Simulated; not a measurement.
**CH8GeOSi: inputs that go wrong**

Aim: try 3 inputs for CH8GeOSi as typed, read how each ends, and find what has to change.

Method: the settings change from run to run; program: unnamed code, Gaussian basis.

### Step 1. The molecule

The geometry comes from an earlier relaxation with PBE0-D4/def2-TZVP; it is a stationary point, not always the lowest conformer.

SMILES `C[SiH2][GeH2][OH]`, 12 atoms, charge 0, spin multiplicity 1.

Atoms are counted from 1 here; the program's logs count them from 0.

Bond lengths: C1–Si2 1.873 Å, C1–H5 1.092 Å, C1–H6 1.092 Å, C1–H7 1.092 Å, Si2–Ge3 2.389 Å, Si2–H8 1.491 Å, Si2–H9 1.490 Å, Ge3–O4 1.797 Å, Ge3–H10 1.538 Å, Ge3–H11 1.547 Å, O4–H12 0.960 Å. Angles: Si2–C1–H5 110.7°, Si2–C1–H6 111.0°, Si2–C1–H7 110.3°, H5–C1–H6 108.3°, H5–C1–H7 108.0°, H6–C1–H7 108.4°, C1–Si2–Ge3 110.5°, C1–Si2–H8 110.5°, C1–Si2–H9 111.1°, Ge3–Si2–H8 107.7°, Ge3–Si2–H9 109.3°, H8–Si2–H9 107.6°, Si2–Ge3–O4 108.9°, Si2–Ge3–H10 113.3°, Si2–Ge3–H11 113.0°, O4–Ge3–H10 103.1°, O4–Ge3–H11 108.9°, H10–Ge3–H11 109.2° and more.

### Step 2. Input 1

Input file in.yaml:

```yaml
crystal:
  periodic: [false, false, false]
  atoms:
    - {symbol: C, position_ang: [-0.919979, 1.651128, 0.135729]}
    - {symbol: Si, position_ang: [-0.192470, 0.177020, 1.034324]}
    - {symbol: Ge, position_ang: [1.190082, -1.100234, -0.437137]}
    - {symbol: O, position_ang: [0.207123, -1.632222, -1.843859]}
    - {symbol: H, position_ang: [-0.131118, 2.332564, -0.189835]}
    - {symbol: H, position_ang: [-1.605058, 2.203745, 0.782352]}
    - {symbol: H, position_ang: [-1.469402, 1.322824, -0.749166]}
    - {symbol: H, position_ang: [-1.276470, -0.719117, 1.530140]}
    - {symbol: H, position_ang: [0.610457, 0.609324, 2.213270]}
    - {symbol: H, position_ang: [2.311855, -0.273383, -1.088776]}
    - {symbol: H, position_ang: [1.806577, -2.345901, 0.241970]}
    - {symbol: H, position_ang: [-0.454598, -2.280949, -1.594912]}
basis:
  gaussian: {orbitals: 6-31G}
hamiltonian: {xc: {name: HF}, dispersion: d4}
accuracy: high
output: {forces: true}
```

Command:

```
$ dft run in.yaml --threads 4 --pin off --events-out ev --progress --plain --max-ram 10444MiB
```

The program printed (excerpt; [...] marks lines left out):

```text
Functional definition: HF
  name "HF"
  cite "Fock, Z. Phys. 61, 126 (1930) doi:10.1007/BF01340294"
  parent pbe
[...]
1760 factors; integrals over basis functions are off by at most 6.1e-9 eV
[...]
mean field -67518.32121205 eV, -2481.2525389811 hartree, gradient 1.2e-8 eV, S^2 0.000000; 0 other end points of the search recorded, 0 dependent functions left out
[...]
reference -67518.32121205 eV, -2481.2525389811 hartree; 34, 34 occupied and 42, 42 virtual orbitals, 1760 factors
Total energy: -67519.10162428 eV, -2481.2812186013 hartree
Atom 0 at    -0.919979     1.651128     0.135729 Å, force    -0.365640     0.749678    -0.483341 eV/Å
Atom 1 at    -0.192470     0.177020     1.034324 Å, force     0.191319    -0.511919     0.394854 eV/Å
Atom 2 at     1.190082    -1.100234    -0.437137 Å, force     0.772821     0.313295    -0.153189 eV/Å
Atom 3 at     0.207123    -1.632222    -1.843859 Å, force    -0.559562    -0.588412     0.699868 eV/Å
Atom 4 at    -0.131118     2.332564    -0.189835 Å, force    -0.260077    -0.152924     0.070859 eV/Å
Atom 5 at    -1.605058     2.203745     0.782352 Å, force     0.188009    -0.127462    -0.221532 eV/Å
Atom 6 at    -1.469402     1.322824    -0.749166 Å, force     0.143025     0.149183     0.240777 eV/Å
Atom 7 at    -1.276470    -0.719117     1.530140 Å, force    -0.078342    -0.048064     0.042746 eV/Å
Atom 8 at     0.610457     0.609324     2.213270 Å, force     0.057388     0.015470     0.055936 eV/Å
Atom 9 at     2.311855    -0.273383    -1.088776 Å, force    -0.052638    -0.019188     0.133732 eV/Å
Atom 10 at     1.806577    -2.345901     0.241970 Å, force    -0.061636     0.040274    -0.011866 eV/Å
Atom 11 at    -0.454598    -2.280949    -1.594912 Å, force     0.025332     0.180069    -0.768843 eV/Å
Dipole moment:    -0.122912     0.041350     0.454809 e Å
```

Wall time 6 s (4 threads of Intel Xeon at 2.50GHz, shared host); peak memory 0.53 GiB.

The program accepted this input and the run converged.

### Step 3. Input 2

Input file in.yaml:

```yaml
crystal:
  periodic: [false, false, false]
  atoms:
    - {symbol: C, position_ang: [-0.942672, 1.577090, 0.133619]}
    - {symbol: Si, position_ang: [-0.301398, 0.182842, 0.985292]}
    - {symbol: Ge, position_ang: [1.000500, -1.113010, -0.382723]}
    - {symbol: O, position_ang: [0.145403, -1.608153, -1.789331]}
    - {symbol: H, position_ang: [-0.072864, 2.498994, -0.062885]}
    - {symbol: H, position_ang: [-1.618932, 2.283895, 0.915375]}
    - {symbol: H, position_ang: [-1.667107, 1.101975, -0.963021]}
    - {symbol: H, position_ang: [-1.337964, -0.806303, 1.600658]}
    - {symbol: H, position_ang: [0.691012, 0.740329, 2.269992]}
    - {symbol: H, position_ang: [2.249206, -0.075842, -1.244741]}
    - {symbol: H, position_ang: [1.679394, -2.133598, 0.215033]}
    - {symbol: H, position_ang: [-0.633214, -2.269998, -1.662753]}
basis:
  gaussian: {orbitals: def2-SVPD}
total_charge: -1
magnetization: {spin_polarized: true, initial_magnetization: 1}
hamiltonian: {xc: {name: LC-wPBE}}
scf: {lower_state_search: off}
relax: {f_tol: 0.001, max_steps: 3}
```

The command is unchanged.

The program printed:

```text
Functional definition: LC-wPBE
  name "LC-wPBE"
  cite "Vydrov & Scuseria, J. Chem. Phys. 125, 234109 (2006) doi:10.1063/1.2409292"
  cite "Heyd & Scuseria, J. Chem. Phys. 120, 7274 (2004) doi:10.1063/1.1668634"
  cite "Ernzerhof & Perdew, J. Chem. Phys. 109, 3313 (1998) doi:10.1063/1.476928"
  cite "Perdew, Burke & Ernzerhof, Phys. Rev. Lett. 77, 3865 (1996) doi:10.1103/PhysRevLett.77.3865"
  parent pbe
  parameter omega = 0.4/bohr
  exchange = pbe_x_sr(omega) + exact_x_lr(omega)
  correlation = pbe_c
these checks for a lower state are left out or cut short: stability, starts, cluster_reference, orbital_swaps, neighbouring_geometries, increment
1503 factors; their error is unknown
802 factors; integrals over basis functions are off by at most 5.1e-7 eV
mean field evaluation 1: about -67580.6191 eV, gradient 2.5e1 eV
mean field evaluation 2: about -67580.9638 eV, gradient 2.8e1 eV
mean field evaluation 4: about -67583.3082 eV, gradient 1.8e0 eV
mean field evaluation 8: about -67583.4065 eV, gradient 2.5e-1 eV
mean field evaluation 16: about -67583.3740 eV, gradient 1.9e-2 eV
mean field evaluation 32: about -67583.3741 eV, gradient 3.0e-5 eV
mean field -67583.37406231 eV, -2483.6431871338 hartree, gradient 6.0e-6 eV, S^2 0.753520; 0 other end points of the search recorded, 0 dependent functions left out
the calculation of the forces begins
reference -67583.37406233 eV, -2483.6431871343 hartree; 35, 34 occupied and 134, 135 virtual orbitals, 1503 factors
relax step   1: F+E_penalty+E_count = -67583.37406231 eV  Δ(F+E_penalty+E_count) = +0.000e0 eV  max|allowed force component| = 5.747e0 eV/Å  Δτ_max = 0.0000 Å  (30 SCF iters, accepted)
these checks for a lower state are left out or cut short: stability, starts, cluster_reference, orbital_swaps, neighbouring_geometries, increment
1503 factors; their error is unknown
802 factors; integrals over basis functions are off by at most 5.2e-7 eV
mean field -67586.08889187 eV, -2483.7429552798 hartree, gradient 2.1e-6 eV, S^2 0.753808; 0 other end points of the search recorded, 0 dependent functions left out
the calculation of the forces begins
reference -67586.08889189 eV, -2483.7429552804 hartree; 35, 34 occupied and 134, 135 virtual orbitals, 1503 factors
relax step   2: F+E_penalty+E_count = -67586.08889187 eV  Δ(F+E_penalty+E_count) = -2.715e0 eV  max|allowed force component| = 2.465e0 eV/Å  Δτ_max = 0.1948 Å  (35 SCF iters, accepted)
these checks for a lower state are left out or cut short: stability, starts, cluster_reference, orbital_swaps, neighbouring_geometries, increment
1503 factors; their error is unknown
802 factors; integrals over basis functions are off by at most 5.2e-7 eV
mean field -67586.80653933 eV, -2483.7693283376 hartree, gradient 1.6e-6 eV, S^2 0.755715; 0 other end points of the search recorded, 0 dependent functions left out
the calculation of the forces begins
reference -67586.80653935 eV, -2483.7693283382 hartree; 35, 34 occupied and 134, 135 virtual orbitals, 1503 factors
relax step   3: F+E_penalty+E_count = -67586.80653933 eV  Δ(F+E_penalty+E_count) = -7.176e-1 eV  max|allowed force component| = 2.017e0 eV/Å  Δτ_max = 0.1947 Å  (37 SCF iters, accepted)
Error: geometry relaxation did not converge after 3 steps: max|allowed force component| = 2.02e0 eV/Å (threshold 1.0e-3). Raise `relax.max_steps` over both its present limit and 3, loosen `relax.f_tol`, or start from a geometry closer to equilibrium. Where this run's directory can be resumed (`checkpoint.write`), a resume goes on for up to `relax.max_steps` more
```

Wall time 29 s (4 threads of Intel Xeon at 2.50GHz, shared host); peak memory 0.53 GiB.

Diagnosis: It stopped unconverged. The relaxation is allowed too few steps for its threshold. The start was also shaken off the relaxed geometry, so there is far to go. It also asks for charge -1 and multiplicity 2, another species or state than the molecule above. Fix: raise relax.max_steps.

### Step 4. Input 3

Input file in.yaml:

```yaml
crystal:
  periodic: [false, false, false]
  atoms:
    - {symbol: C, position_ang: [-0.919979, 1.651128, 0.135729]}
    - {symbol: Si, position_ang: [-0.192470, 0.177020, 1.034324]}
    - {symbol: Ge, position_ang: [1.190082, -1.100234, -0.437137]}
    - {symbol: O, position_ang: [0.207123, -1.632222, -1.843859]}
    - {symbol: H, position_ang: [-0.131118, 2.332564, -0.189835]}
    - {symbol: H, position_ang: [-1.605058, 2.203745, 0.782352]}
    - {symbol: H, position_ang: [-1.469402, 1.322824, -0.749166]}
    - {symbol: H, position_ang: [-1.276470, -0.719117, 1.530140]}
    - {symbol: H, position_ang: [0.610457, 0.609324, 2.213270]}
    - {symbol: H, position_ang: [2.311855, -0.273383, -1.088776]}
    - {symbol: H, position_ang: [1.806577, -2.345901, 0.241970]}
    - {symbol: H, position_ang: [-0.454598, -2.280949, -1.594912]}
basis:
  gaussian: {orbitals: cc-pVDZ}
magnetization: {spin_polarized: true, initial_magnetization: 8}
hamiltonian: {xc: {name: wB97M-V}}
```

Launched as before.

The program printed (excerpt; [...] marks lines left out):

```text
Functional definition: wB97M-V
  name "wB97M-V"
  cite "Mardirossian & Head-Gordon, J. Chem. Phys. 144, 214110 (2016) doi:10.1063/1.4952647"
  cite "Becke, J. Chem. Phys. 107, 8554 (1997) doi:10.1063/1.475007"
  cite "Vydrov & Van Voorhis, J. Chem. Phys. 133, 244103 (2010) doi:10.1063/1.3521275"
  # Of w^i u^j: cxij and so on, Table III.
[...]
  gx(w, u) = 1 - cx + cx01*u + cx10*w
  gss(w, u) = css00 + css04*u^4 + css10*w + css20*w^2 + css43*w^4*u^3
  gos(w, u) = cos00 + cos10*w + (cos20 + cos21*u)*w^2 + (cos60 + cos61*u)*w^6
[...]
      + integral(e_c_pw_mod_opposite_spin*gos(b97_w_opposite, b97_u_opposite)) + vv10(b, c)
1113 factors; integrals over basis functions are off by at most 1.0e-3 eV
366 factors; integrals over basis functions are off by at most 7.0e-6 eV
[...]
mean field -67575.02776431 eV, -2483.3364663393 hartree, gradient 1.9e-5 eV, S^2 20.017811; 6 other end points of the search recorded, 0 dependent functions left out
reference -67575.02781202 eV, -2483.3364680928 hartree; 38, 30 occupied and 75, 83 virtual orbitals, 1113 factors
Total energy: -67575.02781202 eV, -2483.3364680928 hartree
```

Run time: 49 s. Hardware: 4 threads of Intel Xeon at 2.50GHz, shared host; peak memory 0.66 GiB.

**Diagnosis.** It ended without an error, which proves nothing about the input. The spin is set far too high for this molecule. It asks for 8 unpaired electrons; the ground state has 0. Its energy belongs to an excited spin state, not the ground state. Cure: set initial_magnetization back to that of the ground state.

### Step 5. How the tries ended

| input | level | ended | cause | time |
| --- | --- | --- | --- | --- |
| 1 | HF/6-31G | converged |  | 6 s |
| 2 | LC-wPBE/def2-SVPD | not converged | the relaxation is allowed too few steps for its threshold | 29 s |
| 3 | wB97M-V/cc-pVDZ | converged | the spin is set far too high for this molecule | 49 s |

In words: 2 converged, 1 not converged. The dangerous case is the input that converges on a wrong geometry, charge, spin, basis or grid: often only a look at the input shows it.
